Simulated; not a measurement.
# PbO2: a point defect seen from the nuclei (Sb on an O site), part 3 of 4

Wanted: the field gradients around Sb on an O site in PbO2, cell charge -1, before and after the neighbours move. The cell is a supercell built from an entry of the Crystallography Open Database (COD). Planned: a single point, then a relaxation, then r2SCAN, then a check of chi_scale with ecutwfc.

DFT, PBE, plane-wave PAW, default files, scalar-relativistic, as far as a step names no other. Earlier steps stand in the parts before.

## Step 4: R2SCAN at the relaxed positions

Input file input.yaml:

```yaml
crystal:
  lattice:
    - [0.0, 5.951, 5.497]
    - [4.947, 0.0, 5.497]
    - [4.947, 5.951, 0.0]
  atoms:
    - { symbol: Pb, position: [0.1332865439, 0.0284497259, 1.0551211135] }
    - { symbol: Pb, position: [0.7015596084, 0.4870902324, 0.5085035541] }
    - { symbol: Pb, position: [0.2261527282, 0.5391690491, 0.0172267463] }
    - { symbol: Pb, position: [0.7813743628, 0.9020395431, 0.523667024] }
    - { symbol: Pb, position: [0.705748885, 0.9335053967, 0.1492365206] }
    - { symbol: Pb, position: [0.241772557, 0.4708149315, 0.5389955363] }
    - { symbol: Pb, position: [0.1881571624, 0.0016817924, 0.5323615397] }
    - { symbol: Pb, position: [0.7133624046, 0.4872598216, 0.9904978801] }
    - { symbol: Sb, position: [0.4827614075, 0.131134507, -0.0817038328] }
    - { symbol: O, position: [0.8782834654, 0.5357853186, 0.6424911681] }
    - { symbol: O, position: [0.3351538395, 0.6021573236, 0.6632781529] }
    - { symbol: O, position: [0.7771678696, 0.1444118984, 0.2098033006] }
    - { symbol: O, position: [0.926557345, 0.6593616435, 0.2616213871] }
    - { symbol: O, position: [0.4923347582, 0.1854892474, 0.6417662562] }
    - { symbol: O, position: [0.926651933, 0.1959521603, 0.4093921926] }
    - { symbol: O, position: [0.4194420836, 0.6882371234, -0.030435033] }
    - { symbol: O, position: [0.3161072634, 0.3151747751, 0.3212717208] }
    - { symbol: O, position: [0.727212966, 0.859547699, 0.8400505444] }
    - { symbol: O, position: [0.0570398872, 0.9160029855, 0.893976698] }
    - { symbol: O, position: [0.5747415392, 0.5899840142, 0.2750293627] }
    - { symbol: O, position: [0.550741395, 0.8435989869, 0.5202118014] }
    - { symbol: O, position: [0.0494954718, 0.3983838872, 0.8994279711] }
    - { symbol: O, position: [0.6746190177, 0.2800813657, 0.8239568556] }
    - { symbol: O, position: [0.1202755057, 0.8046865716, 0.3942515395] }
total_charge: -1
kpoints:
  mp_grid: { grid: [3, 3, 3] }
scf:
  occupations: { method: fermi_dirac, width: 0.01 }
hamiltonian:
  xc: r2scan
  pseudopotentials: { kind: paw }
output:
  forces: true
  stress: true
  populations: true
  efg:
    quadrupole_moments_barn: { Sb: -0.543, O: -0.02558 }
    contact_densities: true
  write_density: true
  write_potential: true
  elf: true
  volumetric_format: npy
```

The run is started by

```sh
$ dft run input.yaml --threads 1 --pin off --max-ram 3072MiB --backend cpu --events-out ev --progress --plain --runs-dir out
```

The log of the run:

```text
Warning: RAYON_NUM_THREADS=1 ignored (pool sized by the plan → 1); use --threads N
Sb, Pb: output.efg is read without spin–orbit coupling, which moves field gradients at and beside such atoms by some per cent and up to a factor of two; PAW files take it under magnetization.noncollinear and magnetization.spin_orbit
Engine: dft, x86_64-unknown-linux-gnu
Pseudopotentials: kind: paw
Pseudopotential: Pb, paw, valence charge 14, recommended cutoff 500 eV (meta_gga), Pb.paw
Pseudopotential: Sb, paw, valence charge 15, recommended cutoff 500 eV (meta_gga), Sb.paw
Pseudopotential: O, paw, valence charge 6, recommended cutoff 500 eV (meta_gga), O.paw
Functional definition: r2SCAN
  parameter k0 = 0.174
  parameter k1 = 0.065
  parameter a1 = 4.9479
  exchange = r2scan_x(k0 = k0, k1 = k1, a1 = a1)
  correlation = r2scan_c
Crystal: 24 atoms, lattice volume = 323.659 Å³
Basis set: ecut = 500 eV, 8243 PW (Γ), exchange–correlation on 240×216×240 points (64 copies of the dense FFT grid, shifted against one another)
Bands: 133, of which v1, the nominal top of the filled ones, is band 109 counted from 1 (108 counted from 0)
Symmetry: 1 space group operations
Space group: P1 (ITA 1), of the structure as read, at distance tolerance 6.9e-5 Å
k-points: 14 of 27 (time reversal used)
Non-local potential: Pb, projectors of the file, l = 0: 2, l = 1: 2, l = 2: 2, l = 3: 2
Non-local potential: Sb, projectors of the file, l = 0: 2, l = 1: 2, l = 2: 2, l = 3: 2
Non-local potential: O, projectors of the file, l = 0: 2, l = 1: 2, l = 2: 1
PAW form: soft (Blöchl's): semilocal exchange-correlation on the pseudo side does not see the compensation charge
PAW frozen core: Pb, regenerated for the run's functional (the file was generated under x = pbe(κ = 0.804, μ = 0.2195149727645171), c = pbe(β = 0.06672455060314922))
PAW frozen core: Sb, regenerated for the run's functional (the file was generated under x = pbe(κ = 0.804, μ = 0.2195149727645171), c = pbe(β = 0.06672455060314922))
PAW frozen core: O, regenerated for the run's functional (the file was generated under x = pbe(κ = 0.804, μ = 0.2195149727645171), c = pbe(β = 0.06672455060314922))
PAW one-centre angular grid: Pb, 590 points (default); XC on 160 Gauss nodes
PAW one-centre angular grid: Sb, 590 points (default); XC on 160 Gauss nodes
PAW one-centre angular grid: O, 302 points (default); XC on 160 Gauss nodes
Initial density: superposition of atomic densities (neutral atoms scaled as one to the charged cell's electrons: chi_scale 0, normalization atom), corrected by the library's trained network
Initial wavefunctions: pseudopotential atomic-orbital guess
Functional: x = r2scan, c = r2scan; τ floored in thin density (d = 2e-4 eV/Å³)
SCF iter   1: F=—  HF=-110363.200330 eV  |F-HF|=—  |Δ(HF+E_count)|=         —  Δρ=1.29e-2  dr2=7.25e-1  dr2_τ=7.66e-1  ethr=1.77e-3  ⟨swp⟩=6.9  Hψ=8998  notcnv=0  defer=113
preconditioner: auto → Resta (q_TF=auto, 2.554 Å⁻¹)  ε∞=4.0  [insulator: Δε(μ)=0.554 eV  Ē_g=17.475 eV  σ=0.010 eV  W_gap=1.00  n_scr=92 (ndim 8)  ℏωp=30.5 eV  f_vac=0.015  D(μ)=0.00/eV (n_scr^D=0)  ε∞_Penn≈4.0]
SCF iter   2: F=—  HF=-110363.562250 eV  |F-HF|=—  |Δ(HF+E_count)|=   3.62e-1  Δρ=8.71e-3  dr2=1.93e-1  dr2_τ=1.90e-2  ethr=3.33e-4  ⟨swp⟩=3.1  Hψ=3102  notcnv=0  defer=264
SCF iter   3: F=—  HF=-110363.539309 eV  |F-HF|=—  |Δ(HF+E_count)|=   2.29e-2  Δρ=5.03e-3  dr2=8.37e-2  dr2_τ=8.40e-3  ethr=8.87e-5  ⟨swp⟩=2.7  Hψ=2987  notcnv=0  defer=264
SCF iter   4: F=—  HF=-110363.529654 eV  |F-HF|=—  |Δ(HF+E_count)|=   9.66e-3  Δρ=1.66e-3  dr2=8.25e-3  dr2_τ=1.02e-3  ethr=3.84e-5  ⟨swp⟩=3.4  Hψ=3389  notcnv=0  defer=264
SCF iter   5: F=—  HF=-110363.529422 eV  |F-HF|=—  |Δ(HF+E_count)|=   2.32e-4  Δρ=1.00e-3  dr2=3.20e-3  dr2_τ=4.53e-4  ethr=3.79e-6  ⟨swp⟩=3.0  Hψ=3186  notcnv=0  defer=264
SCF iter   6: F=—  HF=-110363.529054 eV  |F-HF|=—  |Δ(HF+E_count)|=   3.68e-4  Δρ=2.76e-4  dr2=2.07e-4  dr2_τ=1.75e-5  ethr=1.47e-6  ⟨swp⟩=2.0  Hψ=2211  notcnv=0  defer=264
SCF iter   7: F=—  HF=-110363.529082 eV  |F-HF|=—  |Δ(HF+E_count)|=   2.78e-5  Δρ=2.16e-4  dr2=1.52e-4  dr2_τ=1.84e-5  ethr=9.51e-8  ⟨swp⟩=2.4  Hψ=3076  notcnv=0  defer=264
SCF iter   8: F=—  HF=-110363.529066 eV  |F-HF|=—  |Δ(HF+E_count)|=   1.56e-5  Δρ=4.97e-5  dr2=7.41e-6  dr2_τ=8.48e-7  ethr=6.97e-8  ⟨swp⟩=2.0  Hψ=2332  notcnv=0  defer=264
SCF iter   9: F=—  HF=-110363.529300 eV  |F-HF|=—  |Δ(HF+E_count)|=   2.34e-4  Δρ=3.67e-5  dr2=4.29e-6  dr2_τ=5.57e-7  ethr=3.40e-9  ⟨swp⟩=3.0  Hψ=3350  notcnv=0  defer=264
SCF iter  10: F=—  HF=-110363.529300 eV  |F-HF|=—  |Δ(HF+E_count)|=   3.34e-7  Δρ=1.11e-5  dr2=3.60e-7  dr2_τ=4.26e-8  ethr=1.97e-9  ⟨swp⟩=2.0  Hψ=2191  notcnv=0  defer=264
SCF iter  11: F=-110363.529300 eV  HF=-110363.529300 eV  |F-HF|=3.55e-8  |Δ(HF+E_count)|=   2.83e-8  Δρ=4.64e-6  dr2=7.06e-8  dr2_τ=9.70e-9  ethr=4.59e-11  ⟨swp⟩=19.6  Hψ=18528  notcnv=0
SCF 1 converged in 11 iterations: F = -110363.529300 eV  dr2 = 7.06e-8
SCF converged after 11 iterations
Free energy (F): -110363.529300 eV
Harris-Foulkes:  -110363.529300 eV  (|F-HF|=3.55e-8)
Internal energy: -110363.529300 eV  (E = F + TS)
E sigma→0 (E₀):  -110363.529300 eV
Fermi energy:    11.085499 eV
--- Per-component energies (eV) ---
  E_band       = -240.293579
  E_kinetic    = 5200.839931
  E_local      = -13471.790281  (includes V_loc(G=0)·N_el)
  E_nonlocal   = 3925.668978
  E_hartree    = 5332.261449
  E_xc         = -2885.033345
  E_vxc        = -2834.735695  (∫ρ·V_xc dr)
  E_paw        = -90540.625042  (= ΣΔE_a)
  E_vpaw       = -3914.047486  (= ΣTr[D̂ρ^β])
  E_aug_tail   = 0.015199  (compensation charges beyond the density's cutoff)
  E_vtau       = 189.227534  (kinetic-family band-sum trace: ∫τ·v_τ [+ j·A + Jᵃ·Aᵃ] dr)
  E_ewald      = -17932.617131
  E_core_change = 7.750943  (= ΣΔE_core)
  E_smearing   = -0.000000  (= −TS)
  E_closure    = 0.000000  (closes the sum)
  E_deformation_potential = -18.020197  (in the stress; not in F)
  Σ components = -110363.529300   (vs F -110363.529300, Δ=0.00e0)
--- Forces (eV/Å), atoms counted from 1 ---
  atom   1  Pb     0.01765605    -0.11219062    -0.10146729
  atom   2  Pb    -0.02500398     0.00242402     0.03993410
  atom   3  Pb     0.09968610    -0.03931383     0.11975249
  atom   4  Pb    -0.00926205     0.01781858    -0.09258816
  atom   5  Pb     0.02560429     0.23474288     0.10039653
  atom   6  Pb     0.05031885    -0.01140459     0.06156056
  atom   7  Pb     0.01529030     0.07767530    -0.10953464
  atom   8  Pb     0.06265714    -0.03073790     0.16123021
  atom   9  Sb    -0.39169622     0.00448487     0.36742282
  atom  10  O      0.18849593     0.00982426    -0.00644652
  atom  11  O     -0.13032671     0.07405926    -0.11409181
  atom  12  O     -0.24788742     0.08022692    -0.02366646
  atom  13  O     -0.08929526    -0.19130188     0.02793118
  atom  14  O      0.15173078     0.33300290    -0.02266335
  atom  15  O      0.28502990    -0.12032256    -0.00761280
  atom  16  O     -0.13863997     0.11791167    -0.19175778
  atom  17  O      0.36236830     0.10144541     0.15589243
  atom  18  O      0.13050233    -0.38123871     0.05422566
  atom  19  O      0.14934776     0.15826287    -0.02976402
  atom  20  O     -0.24640594     0.06759827     0.01482351
  atom  21  O     -0.19564221     0.19378055     0.23708155
  atom  22  O     -0.05592136    -0.22167946    -0.13365753
  atom  23  O     -0.05517457    -0.25849668    -0.21269040
  atom  24  O      0.04662520    -0.10658371    -0.29430021
  max |Σ_I F_I| component: 5.73e-5 eV/Å
--- Stress (GPa, compression-positive) ---
        9.867642       1.169429      -1.979922
        1.169430       7.959570      -0.919299
       -1.979922      -0.919300       8.275486
  P = ⅓ Tr σ = 8.7009 GPa (87.009 kbar)
--- PAW observables at the nuclei: V_zz in 10²¹ V/m², potentials from the cell's mean, atoms counted from 1 ---
  atom   1  Pb V_zz =   -36.512194   η = 0.5988   by run symmetry: allowed
            electrostatic potential = -17482.897349 V   contact ρ = 16525209.990927 e/Å³
  atom   2  Pb V_zz =   -19.057877   η = 0.7757   by run symmetry: allowed
            electrostatic potential = -17482.950663 V   contact ρ = 16524414.381073 e/Å³
  atom   3  Pb V_zz =   +25.042587   η = 0.5046   by run symmetry: allowed
            electrostatic potential = -17482.928047 V   contact ρ = 16524849.036026 e/Å³
  atom   4  Pb V_zz =   -22.083561   η = 0.4706   by run symmetry: allowed
            electrostatic potential = -17482.688044 V   contact ρ = 16524413.688315 e/Å³
  atom   5  Pb V_zz =   -42.534451   η = 0.1828   by run symmetry: allowed
            electrostatic potential = -17483.095117 V   contact ρ = 16525229.734757 e/Å³
  atom   6  Pb V_zz =   -31.775915   η = 0.6229   by run symmetry: allowed
            electrostatic potential = -17482.769754 V   contact ρ = 16524480.734365 e/Å³
  atom   7  Pb V_zz =   -23.460189   η = 0.7045   by run symmetry: allowed
            electrostatic potential = -17483.377543 V   contact ρ = 16525638.826575 e/Å³
  atom   8  Pb V_zz =   +52.730191   η = 0.1887   by run symmetry: allowed
            electrostatic potential = -17482.811759 V   contact ρ = 16524497.846103 e/Å³
  atom   9  Sb V_zz =   -18.904671   η = 0.3695   by run symmetry: allowed   C_q = +248.2123 MHz
            electrostatic potential = -8411.987908 V   contact ρ = 1349210.873085 e/Å³
  atom  10  O  V_zz =    +3.871487   η = 0.4859   by run symmetry: allowed   C_q = -2.3946 MHz
            electrostatic potential = -629.775241 V   contact ρ = 2155.175605 e/Å³
  atom  11  O  V_zz =    -5.074183   η = 0.9597   by run symmetry: allowed   C_q = +3.1385 MHz
            electrostatic potential = -629.563657 V   contact ρ = 2155.809044 e/Å³
  atom  12  O  V_zz =    -6.429935   η = 0.8849   by run symmetry: allowed   C_q = +3.9771 MHz
            electrostatic potential = -629.339920 V   contact ρ = 2155.252097 e/Å³
  atom  13  O  V_zz =    +5.520605   η = 0.6922   by run symmetry: allowed   C_q = -3.4146 MHz
            electrostatic potential = -629.285009 V   contact ρ = 2154.951431 e/Å³
  atom  14  O  V_zz =    -8.866526   η = 0.7205   by run symmetry: allowed   C_q = +5.4841 MHz
            electrostatic potential = -629.128822 V   contact ρ = 2154.295000 e/Å³
  atom  15  O  V_zz =    +9.669481   η = 0.2475   by run symmetry: allowed   C_q = -5.9808 MHz
            electrostatic potential = -630.061851 V   contact ρ = 2155.500639 e/Å³
  atom  16  O  V_zz =   -11.561627   η = 0.6884   by run symmetry: allowed   C_q = +7.1511 MHz
            electrostatic potential = -629.836287 V   contact ρ = 2155.052254 e/Å³
  atom  17  O  V_zz =   +14.202626   η = 0.4917   by run symmetry: allowed   C_q = -8.7846 MHz
            electrostatic potential = -629.785098 V   contact ρ = 2155.866281 e/Å³
  atom  18  O  V_zz =    -7.636066   η = 0.5173   by run symmetry: allowed   C_q = +4.7231 MHz
            electrostatic potential = -629.146413 V   contact ρ = 2154.786766 e/Å³
  atom  19  O  V_zz =    -4.681933   η = 0.7117   by run symmetry: allowed   C_q = +2.8959 MHz
            electrostatic potential = -629.700017 V   contact ρ = 2155.021024 e/Å³
  atom  20  O  V_zz =    +9.621966   η = 0.4441   by run symmetry: allowed   C_q = -5.9514 MHz
            electrostatic potential = -629.779535 V   contact ρ = 2155.312856 e/Å³
  atom  21  O  V_zz =    +6.896555   η = 0.7920   by run symmetry: allowed   C_q = -4.2657 MHz
            electrostatic potential = -629.596473 V   contact ρ = 2155.979475 e/Å³
  atom  22  O  V_zz =    -5.886487   η = 0.7934   by run symmetry: allowed   C_q = +3.6409 MHz
            electrostatic potential = -629.613827 V   contact ρ = 2155.100236 e/Å³
  atom  23  O  V_zz =    -8.995904   η = 0.3707   by run symmetry: allowed   C_q = +5.5642 MHz
            electrostatic potential = -629.478134 V   contact ρ = 2154.799327 e/Å³
  atom  24  O  V_zz =    -7.328456   η = 0.9451   by run symmetry: allowed   C_q = +4.5328 MHz
            electrostatic potential = -629.272285 V   contact ρ = 2155.789295 e/Å³
--- Band table (eV; the first three rows and the last of 14) ---
  k-point 0: bands = ["-19.7738", "-19.7485", "-19.6369", "-19.6250", "-19.5608", "-10.1698", "-9.6630", "-9.3084", "-9.1449", "-8.9484", "-8.8607", "-8.7815", "-8.7366", "-8.6831", "-8.5837", "-8.4464", "-8.1672", "-8.0268", "-7.9274", "-7.8325", "-6.4029", "-6.3052", "-6.2655", "-6.2400", "-6.2143", "-6.2055", "-6.1726", "-6.1609", "-6.1244", "-6.1038", "-6.0682", "-6.0552", "-6.0458", "-6.0419", "-6.0053", "-6.0013", "-5.9881", "-5.9464", "-5.9246", "-5.9088", "-5.9062", "-5.8635", "-5.8459", "-5.8310", "-5.7645", "-5.7443", "-5.7014", "-5.6655", "-5.6248", "-5.5127", "-5.4917", "-5.4495", "-5.3043", "-5.2061", "-5.1661", "-4.9832", "-4.8489", "-4.6376", "-4.5828", "-4.3256", "0.4723", "1.6729", "2.2272", "2.3295", "2.5460", "2.7217", "3.1404", "3.5422", "4.6957", "5.2590", "5.3695", "5.6273", "5.7884", "6.0319", "6.0933", "6.2594", "6.4611", "6.5281", "6.6032", "6.7714", "6.8182", "6.9972", "7.2099", "7.2428", "7.5600", "7.6226", "7.7825", "7.7992", "8.0292", "8.1683", "8.2375", "8.2609", "8.3666", "8.4973", "8.5194", "8.6656", "8.7817", "8.8611", "8.9828", "9.0868", "9.1472", "9.2198", "9.3445", "9.3953", "9.4606", "9.6489", "9.8879", "10.2902", "10.6460", "11.3575", "12.2342", "12.7674", "13.0345", "13.4169", "14.3559", "14.5514", "14.9415", "15.7689", "16.2292", "16.6021", "17.0322", "17.1910", "17.7182", "17.9178", "18.1072", "18.3500", "18.4130", "18.7018", "19.1653", "19.3895", "19.4891", "19.5753", "19.7757"]
[... 3 lines left out ...]
--- Löwdin populations: 24 sites ---
  site symbol       q [e]
     0     Pb     12.9351
     1     Pb     12.4595
     2     Pb     12.7837
     3     Pb     12.4581
     4     Pb     12.9483
     5     Pb     12.4733
     6     Pb     12.9360
     7     Pb     12.4610
     8     Sb     13.5032
     9      O      6.7708
    10      O      6.7343
    11      O      6.7608
    12      O      6.7613
    13      O      6.8219
    14      O      6.7905
    15      O      6.7860
    16      O      6.7890
    17      O      6.8267
    18      O      6.7769
    19      O      6.7903
    20      O      6.7453
    21      O      6.8003
    22      O      6.8424
    23      O      6.7468
  spilling = 0.005956 (of n_electrons = 218.000000)
```

It took 2 min on 1 thread of an x86-64 CPU, shared host; peak memory 1.6 GiB.

State: gap on the mesh 0.55 eV, largest force 0.537 eV/Å, pressure 8.7 GPa.

Against step 3 (V_zz in 10²¹ V/m²; 10 of 24 rows, with the four largest changes of size):

| site | atoms | V_zz, PBE relaxed | V_zz, r2SCAN | η, PBE relaxed | η, r2SCAN |
| --- | --- | --- | --- | --- | --- |
| Sb | 9 | -18.87 | -18.90 | 0.36 | 0.37 |
| O14 | 14 | -8.75 | -8.87 | 0.69 | 0.72 |
| O23 | 23 | -8.80 | -9.00 | 0.37 | 0.37 |
| O18 | 18 | -7.52 | -7.64 | 0.49 | 0.52 |
| Pb5 | 5 | -39.9 | -42.5 | 0.20 | 0.18 |
| Pb1 | 1 | -34.1 | -36.5 | 0.64 | 0.60 |
| Pb3 | 3 | 23.6 | 25.0 | 0.48 | 0.50 |
| O22 | 22 | -5.88 | -5.89 | 0.72 | 0.79 |
| Pb4 | 4 | -21.1 | -22.1 | 0.50 | 0.47 |
| Pb6 | 6 | -30.3 | -31.8 | 0.62 | 0.62 |

The sizes of the gradients above 0.15 moved by 3 % in the median, 7 % at the site that moves most (small gradients counted from 0.15; Pb1, -34.1 to -36.5). The cutoff follows the datasets, from 420 to 500 eV.

Density in a lattice plane of the grid's cell (edges 8.10 and 7.40 Å, at 0.520 of the third edge), which holds Pb and O.

Values in e/Å³, 10 rows by 12 columns:
```
0.24 0.22 1.06 2.48 0.67 0.43 3.96 2.11 0.94 7.69 6.03 0.54
0.53 0.68 0.19 0.19 0.19 0.14 1.71 5.39 0.80 0.95 2.65 0.76
0.18 0.46 0.31 0.13 0.27 0.22 0.15 0.53 0.40 0.14 0.27 0.25
0.26 0.30 1.26 0.83 0.30 0.43 0.28 0.97 1.75 0.38 0.30 0.68
0.42 0.28 3.09 8.34 1.63 0.20 0.18 1.09 8.27 4.55 0.37 0.45
0.10 0.10 0.50 3.69 2.86 0.30 0.09 0.16 1.68 3.66 0.70 0.10
0.04 0.05 0.12 0.28 0.37 0.26 0.37 0.17 0.11 0.37 0.44 0.14
0.17 0.22 0.19 0.13 0.08 0.09 0.52 0.68 0.15 0.17 0.90 0.73
0.34 1.40 2.94 0.67 0.09 0.04 0.09 0.31 0.31 0.19 0.31 0.65
0.13 1.03 8.05 5.23 0.45 0.19 0.25 0.19 1.16 2.88 0.64 0.14
```
Columns run along the first of these edges and rows up along the second, over one cell in 12 and 10 even steps from the bottom left corner. Atoms in the plane (fractional): Pb at (0.70, 0.49), Pb at (0.78, 0.90), Pb at (0.24, 0.47), Pb at (0.19, 0.00), O at (0.55, 0.84).

ELF in the same plane.

Ten even steps from '0' (0.00) to '9' (0.82):
```
012420144259996331002311
542244454249979632000332
787312332128956953211233
689730111102899972233432
267641023420268862112211
013321125652112221012432
311333323554123333113676
722431232233123102322688
731320013211113100132368
521231002310013310033125
100123213421001342233201
000022333312431023332210
000012222115886201245431
112211221015899610378874
224542110002688720169997
234445420000145321127997
234101442000001123321465
024200143136521233233110
```
Columns run along the first of these edges and rows up along the second, over one cell in 24 and 18 even steps from the bottom left corner. Atoms in the plane (fractional): Pb at (0.70, 0.49), Pb at (0.78, 0.90), Pb at (0.24, 0.47), Pb at (0.19, 0.00), O at (0.55, 0.84).

Both are smooth fields of the valence electrons: close to the nuclei they are not physical.

The highest ELF values outside the cores: 0.88 in the shell around O, 0.6 Å from O; 0.88 beside O, off the lines to its neighbours, 0.6 Å from O; 0.62 beside Sb, off the lines to its neighbours, 1.3 Å from Sb.

(Part 3 of 4 ends here.)
